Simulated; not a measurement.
# TiO2: response to strain, part 2 of 2

Aim: deform TiO2 (equal xy, yz and zx engineering shear strains of -3 %) and compute stress, forces and field gradients with LAPW, PAW and all-electron datasets made for the crystal.

DFT LDA; a database cell (COD). «Crystal datasets» are all-electron PAW datasets made for this crystal.

## (5) All-electron PAW on datasets made for the crystal

The input, input.yaml:

```yaml
crystal:
  lattice:
    - [4.594, -0.06891, -0.06891]
    - [-0.06891, 4.594, -0.06891]
    - [-0.044385, -0.044385, 2.959]
  atoms:
    - { symbol: Ti, position: [0.0, 0.0, 0.0] }
    - { symbol: Ti, position: [0.5, 0.5, 0.5] }
    - { symbol: O, position: [0.306, 0.306, 0.0] }
    - { symbol: O, position: [0.194, 0.806, 0.5] }
    - { symbol: O, position: [0.694, 0.694, 0.0] }
    - { symbol: O, position: [0.806, 0.194, 0.5] }
kpoints:
  mp_grid: { grid: [7, 7, 10] }
scf:
  occupations: { method: fermi_dirac, width: 0.05 }
hamiltonian:
  xc: lda
  pseudopotentials: { kind: all_electron, datasets: crystal }
output:
  forces: true
  stress: true
  eigenvalues: true
  efg: { contact_densities: true }
```

Run with:

```console
> dft run input.yaml --threads 2 --pin off --max-ram 8192MiB --backend cpu --events-out ev --progress --plain --runs-dir out
```

Log:

```text
hamiltonian.pseudopotentials.datasets: crystal makes datasets for this crystal and solves the spheres of its atoms anew in each pass: cutoff 500.0 eV, the density's 2000.0 eV; for an error of 0.50 meV an atom under PBE, 3.0 meV for the cell; an energy difference from a run of another recipe may be off by several times the error for the cell, under r2SCAN by more, where some 0.1 meV an atom stays at smaller errors; O in spheres of 0.878 Å, 6 of its electrons in bands; Ti in spheres of 1.005 Å, 12 of its electrons in bands
Engine: dft
Pseudopotentials: kind: all_electron
Pseudopotential: Ti, paw, valence charge 12, recommended cutoff 500 eV (normal), Koelling and Harmon's equation, gaussian nucleus
Pseudopotential: O, paw, valence charge 6, recommended cutoff 500 eV (normal), Koelling and Harmon's equation, gaussian nucleus
Functional definition: SPW92
  exchange = slater_x
  correlation = pw_c
Crystal: 6 atoms, lattice volume = 62.407 Å³
Basis set: ecut = 500 eV, 1581 PW (Γ)
Bands: 30, of which v1, the nominal top of the filled ones, is band 24 counted from 1 (23 counted from 0)
Symmetry: 4 space group operations
Space group: C2/m (ITA 12), of the structure as read, at distance tolerance 4.0e-5 Å
k-points: 144 of 490
Non-local potential: Ti, projectors of the file, l = 0: 2, l = 1: 3, l = 2: 2
Non-local potential: O, projectors of the file, l = 0: 1, l = 1: 2
PAW form: soft (Blöchl's): semilocal exchange-correlation on the pseudo side does not see the compensation charge
PAW one-centre angular grid: Ti, 590 points (default); XC on its mesh's 1847 points in the sphere
PAW one-centre angular grid: O, 110 points (default); XC on its mesh's 1901 points in the sphere
Initial density: superposition of atomic densities (neutral atoms: chi_scale 0, normalization atom)
Initial wavefunctions: pseudopotential atomic-orbital guess
Functional: x = slater, c = lda
iter 1 solved again at ethr=7.76e-2 eV; its pass at ethr=1.00e-1 eV (dr2=3.72e1 eV) is discarded
SCF iter   1: F=—  HF=-54530.639882 eV  |F-HF|=—  |Δ(HF+E_count)|=         —  Δρ=2.46e-1  dr2=3.70e1  ethr=7.76e-2  ⟨swp⟩=2.0  Hψ=20461  notcnv=0
preconditioner: auto → Resta (q_TF=auto, 2.612 Å⁻¹)  ε∞=3.7  [insulator: Δε(μ)=5.878 eV  Ē_g=18.865 eV  σ=0.050 eV  W_gap=1.00  n_scr=18 (ndim 8)  ℏωp=31.2 eV  f_vac=0.000  D(μ)=0.00/eV (n_scr^D=0)  ε∞_Penn≈3.7]
SCF iter   2: F=—  HF=-54522.715126 eV  |F-HF|=—  |Δ(HF+E_count)|=    7.92e0  Δρ=1.25e-1  dr2=5.81e0  ethr=7.71e-2  ⟨swp⟩=4.0  Hψ=12137  notcnv=0
SCF iter   3: F=—  HF=-54521.915955 eV  |F-HF|=—  |Δ(HF+E_count)|=   7.99e-1  Δρ=3.67e-2  dr2=7.23e-1  ethr=1.21e-2  ⟨swp⟩=3.5  Hψ=10355  notcnv=0
SCF iter   4: F=—  HF=-54521.968233 eV  |F-HF|=—  |Δ(HF+E_count)|=   5.23e-2  Δρ=4.78e-2  dr2=1.43e0  ethr=1.51e-3  ⟨swp⟩=4.0  Hψ=12754  notcnv=0  defer=1
SCF iter   5: F=—  HF=-54521.815914 eV  |F-HF|=—  |Δ(HF+E_count)|=   1.52e-1  Δρ=2.73e-2  dr2=4.97e-1  ethr=1.51e-3  ⟨swp⟩=2.4  Hψ=8696  notcnv=0
SCF iter   6: F=—  HF=-54521.756521 eV  |F-HF|=—  |Δ(HF+E_count)|=   5.94e-2  Δρ=9.12e-3  dr2=5.21e-2  ethr=1.04e-3  ⟨swp⟩=3.0  Hψ=10706  notcnv=0
iter 7 solved again at ethr=1.40e-6 eV; its pass at ethr=1.09e-4 eV (dr2=6.70e-4 eV) is discarded
SCF iter   7: F=—  HF=-54521.751879 eV  |F-HF|=—  |Δ(HF+E_count)|=   4.64e-3  Δρ=1.36e-3  dr2=7.47e-4  ethr=1.40e-6  ⟨swp⟩=3.8  Hψ=21334  notcnv=0
SCF iter   8: F=—  HF=-54521.751851 eV  |F-HF|=—  |Δ(HF+E_count)|=   2.81e-5  Δρ=9.74e-4  dr2=6.38e-4  ethr=1.40e-6  ⟨swp⟩=3.9  Hψ=9651  notcnv=0
SCF iter   9: F=—  HF=-54521.751787 eV  |F-HF|=—  |Δ(HF+E_count)|=   6.39e-5  Δρ=5.38e-4  dr2=2.39e-4  ethr=1.33e-6  ⟨swp⟩=3.4  Hψ=8273  notcnv=0
SCF iter  10: F=—  HF=-54521.751754 eV  |F-HF|=—  |Δ(HF+E_count)|=   3.32e-5  Δρ=2.14e-4  dr2=3.08e-5  ethr=4.98e-7  ⟨swp⟩=3.5  Hψ=8340  notcnv=0
SCF iter  11: F=—  HF=-54521.751751 eV  |F-HF|=—  |Δ(HF+E_count)|=   3.13e-6  Δρ=9.23e-5  dr2=5.61e-6  ethr=6.42e-8  ⟨swp⟩=3.1  Hψ=8092  notcnv=0
SCF iter  12: F=-54521.751750 eV  HF=-54521.751750 eV  |F-HF|=1.73e-8  |Δ(HF+E_count)|=   7.51e-7  Δρ=9.06e-6  dr2=3.74e-8  ethr=1.17e-8  ⟨swp⟩=3.4  Hψ=8667  notcnv=0  defer=1
SCF 1 converged in 12 iterations: F = -54521.751762 eV  dr2 = 3.74e-8
  Residual-converged pass: ⟨swp⟩=5.0  Hψ=15515  notcnv=0  max |occ|·‖R‖ = 6.6e-6 eV (tolerance 6.7e-6 eV)  dr2=4.18e-8  dr2_onsite=1.98e-8  max |Δocc| = 3.0e-13
SCF converged after 12 iterations
Free energy (F): -54521.751762 eV
Harris-Foulkes:  -54521.751762 eV  (|F-HF|=1.73e-8)
Internal energy: -54521.751762 eV  (E = F + TS)
E sigma→0 (E₀):  -54521.751762 eV
Past the cutoff: the bands carry plane waves up to 1.75 times it, of which those up to 1.5 times it add -0.000181 eV an atom, each by itself; the spheres take 0.000143 eV an atom off the energy for waves past 1.75 times it
By the cutoff:   a pressure is off by up to 0.007 GPa (1.2 times the spheres' own share and the shells' term, over an atom's volume, and 0.004 GPa: a bound that held against runs at twice the plane waves)
Past the cutoffs: a stress includes 0.0022 GPa for waves and charges beyond them, in addition to the slope of what the spheres take
In the spheres:  the bands' charges fall short by 6.0e-7 e at most (sound up to 1e-3)
Fermi energy:    9.913839 eV
--- Per-component energies (eV) ---
  The terms above E_closure are by the made datasets' own strengths, without shells solved beside the bands.
--- Forces (eV/Å), atoms counted from 1 ---
  atom   1  Ti    -0.00000000     0.00000000    -0.00000000
  atom   2  Ti     0.00000000    -0.00000000     0.00000000
  atom   3  O     -0.08977588    -0.08977588    -0.34669674
  atom   4  O      0.07544904    -0.07544904    -0.00000000
  atom   5  O      0.08977588     0.08977588     0.34669674
  atom   6  O     -0.07544904     0.07544904     0.00000000
  max |Σ_I F_I| component: 1.39e-17 eV/Å
--- Stress (GPa, compression-positive) ---
       -6.007758       6.776350       4.527817
        6.776350      -6.007758       4.527817
        4.527817       4.527817      -9.043601
  P = ⅓ Tr σ = -7.0197 GPa (-70.197 kbar)
--- PAW observables at the nuclei: V_zz in 10²¹ V/m², potentials from the cell's mean, atoms counted from 1 ---
  atom   1  Ti V_zz =    -1.639623   η = 0.1161   by run symmetry: allowed
            electrostatic potential = -2523.732651 V   contact ρ = 56472.930876 e/Å³
  atom   2  Ti V_zz =    -6.178369   η = 0.1582   by run symmetry: allowed
            electrostatic potential = -2523.629288 V   contact ρ = 56472.739257 e/Å³
  atom   3  O  V_zz =    +2.022946   η = 0.3843   by run symmetry: allowed
            electrostatic potential = -622.151070 V   contact ρ = 2125.785506 e/Å³
  atom   4  O  V_zz =    +2.443821   η = 0.7850   by run symmetry: allowed
            electrostatic potential = -622.257263 V   contact ρ = 2125.798247 e/Å³
  atom   5  O  V_zz =    +2.022946   η = 0.3843   by run symmetry: allowed
            electrostatic potential = -622.151070 V   contact ρ = 2125.785506 e/Å³
  atom   6  O  V_zz =    +2.443821   η = 0.7850   by run symmetry: allowed
            electrostatic potential = -622.257263 V   contact ρ = 2125.798247 e/Å³
--- Band table (eV; the first three rows and the last of 144) ---
  k-point 0: bands = ["-47.2298", "-47.1258", "-23.9032", "-23.7868", "-23.6767", "-23.6586", "-23.6481", "-23.5485", "-8.9338", "-7.6656", "-6.9703", "-6.8014", "3.1110", "3.7082", "4.0108", "4.9215", "5.3919", "6.3415", "6.5670", "7.0473", "8.3214", "8.5570", "8.6960", "9.0206", "10.8718", "11.1754", "11.4060"]
  k-point 1: bands = ["-47.2256", "-47.1219", "-23.8912", "-23.7776", "-23.7241", "-23.6575", "-23.6439", "-23.5943", "-8.8227", "-7.6024", "-7.0272", "-6.8511", "3.2564", "3.8264", "4.1279", "4.8377", "5.2282", "6.5811", "6.7193", "6.7778", "7.8982", "8.3525", "8.4697", "8.9837", "11.1371", "11.2869", "11.3454"]
  k-point 2: bands = ["-47.2144", "-47.1115", "-23.8762", "-23.8288", "-23.7536", "-23.7131", "-23.6552", "-23.6325", "-8.5199", "-7.4512", "-7.1700", "-6.9810", "3.6517", "4.1412", "4.4733", "4.7412", "5.0369", "6.0338", "6.9628", "7.0056", "7.1679", "7.8585", "7.9230", "8.7835", "11.2219", "11.4818", "11.6232"]
  k-point 143: bands = ["-47.1847", "-47.0842", "-24.1673", "-24.0122", "-23.7402", "-23.6941", "-23.6727", "-23.6000", "-7.6713", "-7.4773", "-7.3798", "-7.0283", "4.1025", "4.2516", "4.3936", "4.5533", "5.5086", "5.5536", "6.2898", "6.3952", "7.5031", "7.8897", "8.2690", "8.3908", "11.2815", "11.7070", "12.1156"]
```

Run time: 32 s. Hardware: 2 threads of Intel Xeon 6975P-C (Granite Rapids), shared host; peak memory 1.5 GiB.

Result: pressure -7.02 GPa; gap on the k mesh 1.85 eV; largest force 0.369 eV/Å; Vzz Ti1 -1.64 (η = 0.12), Ti2 -6.18 (η = 0.16), O3 2.02 (η = 0.38), O4 2.44 (η = 0.78) (10²¹ V/m²).

## (6) Stress and forces compared

Stress (GPa, compression positive):

| method | xx | yy | zz | yz | xz | xy |
| --- | --- | --- | --- | --- | --- | --- |
| LAPW | -6.01 | -6.01 | -9.05 | 4.53 | 4.53 | 6.78 |
| PAW | -6.20 | -6.20 | -9.34 | 4.51 | 4.51 | 6.76 |
| crystal datasets | -6.01 | -6.01 | -9.04 | 4.53 | 4.53 | 6.78 |

Forces (eV/Å):

| atom | LAPW x | LAPW y | LAPW z | PAW x | PAW y | PAW z | crystal datasets x | crystal datasets y | crystal datasets z |
| --- | --- | --- | --- | --- | --- | --- | --- | --- | --- |
| Ti1 | 0.000 | 0.000 | 0.000 | 0.000 | 0.000 | 0.000 | 0.000 | 0.000 | 0.000 |
| Ti2 | 0.000 | 0.000 | 0.000 | 0.000 | 0.000 | 0.000 | 0.000 | 0.000 | 0.000 |
| O3 | -0.090 | -0.090 | -0.347 | -0.085 | -0.085 | -0.341 | -0.090 | -0.090 | -0.347 |
| O4 | 0.075 | -0.075 | 0.000 | 0.072 | -0.072 | 0.000 | 0.075 | -0.075 | 0.000 |
| O5 | 0.090 | 0.090 | 0.347 | 0.085 | 0.085 | 0.341 | 0.090 | 0.090 | 0.347 |
| O6 | -0.075 | 0.075 | 0.000 | -0.072 | 0.072 | 0.000 | -0.075 | 0.075 | 0.000 |

| method | pressure (GPa) | gap on the k mesh (eV) | largest force (eV/Å) | Vzz Ti1 (10²¹ V/m²) | Vzz Ti2 (10²¹ V/m²) | Vzz O3 (10²¹ V/m²) | SCF cycles, all passes |
| --- | --- | --- | --- | --- | --- | --- | --- |
| LAPW | -7.02 | 1.85 | 0.369 | – | – | – | 13 |
| PAW | -7.24 | 1.86 | 0.361 | -1.68 | -6.21 | 2.10 | 9 |
| crystal datasets | -7.02 | 1.85 | 0.369 | -1.64 | -6.18 | 2.02 | 12 |

## (7) Results

This closing draws on all 2 parts.

```
                                 quantity                                              value
                                 pressure  LAPW -7.02, PAW -7.24, crystal datasets -7.02 GPa
largest shear or deviatoric stress (LAPW)                                           6.78 GPa
```

**Reading.** The largest part of the stress beyond the pressure is 6.78 GPa in size, in the xy component; the atoms are carried along and not relaxed. No run of the undeformed cell stands beside it, so the pressure holds what the given cell had before the change. PAW: stress within 0.29 GPa of LAPW, forces within 6 meV/Å. Crystal datasets: stress within 0.01 GPa of LAPW, forces within 1 meV/Å.
